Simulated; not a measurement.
# TaO3 (Pm-3m): reference runs, part 2 of 2

The steps go on from the part before.

## (8) Single point, PBE, 15.84 Å³/atom (volume scaled by 1.02)

Input file input.yaml:

```yaml
crystal:
  lattice:
    - [3.9865725805, 0.0, 0.0]
    - [0.0, 3.9865725805, 0.0]
    - [0.0, 0.0, 3.9865725805]
  atoms:
    - { symbol: Ta, position: [0.5, 0.5, 0.5] }
    - { symbol: O, position: [0.5, 0.0, 0.5] }
    - { symbol: O, position: [0.5, 0.5, 0.0] }
    - { symbol: O, position: [0.0, 0.5, 0.5] }
hamiltonian:
  xc: pbe
  pseudopotentials: { kind: paw }
kpoints:
  mp_grid: { grid: [7, 7, 7] }
scf:
  occupations: { method: fermi_dirac, width: 0.05 }
output:
  forces: true
  stress: true
  eigenvalues: true
  write_density: true
  write_potential: true
  elf: true
  volumetric_format: npy
```

Potentials or basis: built-in PAW.

The run is started by

```
$ dft run input.yaml --threads 2 --pin off --max-ram 5120MiB --backend cpu --events-out ev --progress --plain --runs-dir out
```

Output:

```text
Warning: RAYON_NUM_THREADS=2 ignored (pool sized by the plan → 2); use --threads N
Engine: dft, x86_64-unknown-linux-gnu
Pseudopotentials: kind: paw
Pseudopotential: Ta, paw, valence charge 13, recommended cutoff 420 eV (normal), Ta.paw
Pseudopotential: O, paw, valence charge 6, recommended cutoff 420 eV (normal), O.paw
Functional definition: PBE
  parameter kappa = 0.804
  parameter beta = 0.06672455060314922
  exchange = pbe_x(kappa = kappa, mu = beta*pi^2/3)
  correlation = pbe_c(beta = beta)
Crystal: 4 atoms, lattice volume = 63.358 Å³
Basis set: ecut = 420 eV, 1237 PW (Γ), exchange–correlation on 54×54×54 points (8 copies of the dense FFT grid, shifted against one another)
Bands: 20, of which v1, the nominal top of the filled ones, is band 16 counted from 1 (15 counted from 0)
Symmetry: 48 space group operations
Space group: Pm-3m (ITA 221), of the structure as read, at distance tolerance 4.0e-5 Å
k-points: 20 of 343
Non-local potential: Ta, projectors of the file, l = 0: 3, l = 1: 2, l = 2: 2, l = 3: 1
Non-local potential: O, projectors of the file, l = 0: 2, l = 1: 2, l = 2: 1
PAW form: soft (Blöchl's): semilocal exchange-correlation on the pseudo side does not see the compensation charge
PAW one-centre angular grid: Ta, 590 points (default); XC on 64 Gauss nodes
PAW one-centre angular grid: O, 110 points (default); XC on 64 Gauss nodes
Initial density: superposition of atomic densities (neutral atoms: chi_scale 0, normalization atom), corrected by the library's trained network
Initial wavefunctions: pseudopotential atomic-orbital guess
Functional: x = pbe(κ = 0.804, μ = 0.2195149727645171), c = pbe(β = 0.06672455060314922)
[... 10 lines left out ...]
Free energy (F): -11636.107098 eV
Harris-Foulkes:  -11636.107098 eV  (|F-HF|=1.26e-9)
Internal energy: -11636.070822 eV  (E = F + TS)
E sigma→0 (E₀):  -11636.088960 eV
Entropy (-TS):   -0.036276 eV (-9.069 meV/atom)
Fermi energy:    3.742306 eV
--- Per-component energies (eV) ---
  E_band       = -355.940674
  E_kinetic    = 878.733346
  E_local      = -2586.642819  (includes V_loc(G=0)·N_el)
  E_nonlocal   = 158.052424
  E_hartree    = 946.196161
  E_xc         = -435.054325
  E_vxc        = -479.908445  (∫ρ·V_xc dr)
  E_paw        = -8869.631257  (= ΣΔE_a)
  E_vpaw       = -218.576950  (= ΣTr[D̂ρ^β])
  E_aug_tail   = 0.007267  (compensation charges beyond the density's cutoff)
  E_ewald      = -1727.731618
  E_smearing   = -0.036276  (= −TS)
  E_closure    = 0.000000  (closes the sum)
  Σ components = -11636.107098   (vs F -11636.107098, Δ=0.00e0)
--- Forces (eV/Å), atoms counted from 1 ---
  atom   1  Ta    -0.00000000    -0.00000000    -0.00000000
  atom   2  O      0.00000000     0.00000000    -0.00000000
  atom   3  O      0.00000000     0.00000000     0.00000000
  atom   4  O      0.00000000    -0.00000000     0.00000000
  max |Σ_I F_I| component: 3.21e-29 eV/Å
--- Stress (GPa, compression-positive) ---
       -4.599105      -0.000000       0.000000
       -0.000000      -4.599105       0.000000
        0.000000       0.000000      -4.599105
  P = ⅓ Tr σ = -4.5991 GPa (-45.991 kbar)
--- Band table (eV; the first three rows and the last of 20) ---
  k-point 0: bands = ["-63.4385", "-29.9268", "-29.9268", "-29.9268", "-13.4871", "-12.8285", "-12.8285", "1.6147", "1.6147", "1.6147", "3.1602", "3.1602", "3.1602", "3.3179", "3.3179", "3.3179", "6.7290", "6.7290", "6.7290", "10.6159"]
  k-point 1: bands = ["-63.4384", "-29.9436", "-29.9261", "-29.9261", "-13.4112", "-12.8258", "-12.7113", "1.1335", "1.6164", "1.6164", "2.8486", "2.8781", "2.8781", "3.1171", "3.2763", "3.2763", "6.7400", "7.2623", "7.2623", "10.8949"]
  k-point 2: bands = ["-63.4382", "-29.9809", "-29.9247", "-29.9247", "-13.3051", "-12.8197", "-12.3476", "-0.1667", "1.6186", "1.6186", "2.3435", "2.3435", "2.3651", "3.0240", "3.2742", "3.2742", "6.7650", "8.3138", "8.3138", "10.9570"]
  k-point 19: bands = ["-63.4374", "-30.0036", "-30.0035", "-30.0035", "-11.9628", "-11.9217", "-11.9217", "-1.2005", "-1.2005", "-1.1436", "0.0763", "0.0983", "0.0983", "4.0016", "4.0016", "4.0307", "10.4462", "10.4858", "10.4858", "13.5625"]
```

Wall time 1.4 s (2 threads of Intel Xeon at 2.70GHz, shared host); peak memory 0.35 GiB.

Results:

* Free energy: -11636.1071 eV
* Pressure: -4.6 GPa
* Band gap on the k mesh: none (metal or under the smearing width)

Caveat: the pressure holds a Pulay correction of +0.6 GPa for the finite cutoff; an odd number of electrons without spin polarisation forces a metal; a magnetic or distorted state may lie lower.

## (9) Single point, PBE, 16.15 Å³/atom (volume scaled by 1.04)

Edit input.yaml of step 8 so:

```diff
@@ -2,5 +2,5 @@
   lattice:
-    - [3.9865725805, 0.0, 0.0]
-    - [0.0, 3.9865725805, 0.0]
-    - [0.0, 0.0, 3.9865725805]
+    - [4.0124601408, 0.0, 0.0]
+    - [0.0, 4.0124601408, 0.0]
+    - [0.0, 0.0, 4.0124601408]
   atoms:
@@ -21,5 +21 @@
   eigenvalues: true
-  write_density: true
-  write_potential: true
-  elf: true
-  volumetric_format: npy
```

Potentials or basis: built-in PAW.

The run is started by

```
$ dft run input.yaml --threads 2 --pin off --max-ram 5120MiB --backend cpu --events-out ev --progress --plain --runs-dir out
```

It took 1.4 s on 2 threads of Intel Xeon at 2.70GHz, shared host; peak memory 0.34 GiB.

It converged, with:

- Free energy: -11636.0591 eV
- Pressure: -7.7 GPa
- Band gap on the k mesh: none (metal or under the smearing width)

Caveat: the pressure holds a Pulay correction of +0.6 GPa for the finite cutoff; an odd number of electrons without spin polarisation forces a metal; a magnetic or distorted state may lie lower.

## (10) Single point, PBE, 16.46 Å³/atom (volume scaled by 1.06)

Edit input.yaml of step 9 so:

```diff
@@ -2,5 +2,5 @@
   lattice:
-    - [4.0124601408, 0.0, 0.0]
-    - [0.0, 4.0124601408, 0.0]
-    - [0.0, 0.0, 4.0124601408]
+    - [4.0380179009, 0.0, 0.0]
+    - [0.0, 4.0380179009, 0.0]
+    - [0.0, 0.0, 4.0380179009]
   atoms:
```

The run is started by

```
$ dft run input.yaml --threads 2 --pin off --max-ram 5120MiB --backend cpu --events-out ev --progress --plain --runs-dir out
```

Run time: 1.5 s. Hardware: 2 threads of Intel Xeon at 2.70GHz, shared host; peak memory 0.34 GiB.

Results (log left out):

| Property | Result |
| --- | --- |
| Free energy | -11635.9883 eV |
| Pressure | -10.5 GPa |
| Band gap on the k mesh | none (metal or under the smearing width) |

Caveat: the pressure holds a Pulay correction of +0.5 GPa for the finite cutoff; an odd number of electrons without spin polarisation forces a metal; a magnetic or distorted state may lie lower.

## (11) Equation of state, PBE

Potentials or basis: built-in PAW.

This step only gathers the single runs of the series.

Results:

```yaml
Equilibrium_volume: 15.44 Å³/atom
Bulk_modulus: 188 GPa
Pressure_derivative_of_the_bulk_modulus: 4.3
```

Energy against volume, from the lowest point:
| volume (Å³/atom) | energy (meV/atom) |
| --- | --- |
| 14.597 | 29.12 |
| 14.908 | 10.95 |
| 15.218 | 1.49 |
| 15.529 | 0.00 |
| 15.839 | 5.57 |
| 16.150 | 17.58 |
| 16.461 | 35.27 |

Spin-orbit coupling is left out, which matters for the levels of Ta.

## (12) Summary

```csv
task,cell,gap on the mesh (eV),pressure (GPa)
single point,as given,none,-1.1
single point,"atoms moved at random, drawn with an rms of 0.05 Å",none,-1.3
equation of state,as given,-,-
```

Alike in all rows: level PBE; potentials or basis built-in PAW; no spin polarisation; k mesh 7 × 7 × 7; cutoff (eV) 420; smearing fermi-dirac 0.05 eV.

Caveats: an odd number of electrons without spin polarisation forces a metal (some runs); a magnetic or distorted state may lie lower (some runs).

Absolute energies hang on the potentials; compare differences alone.
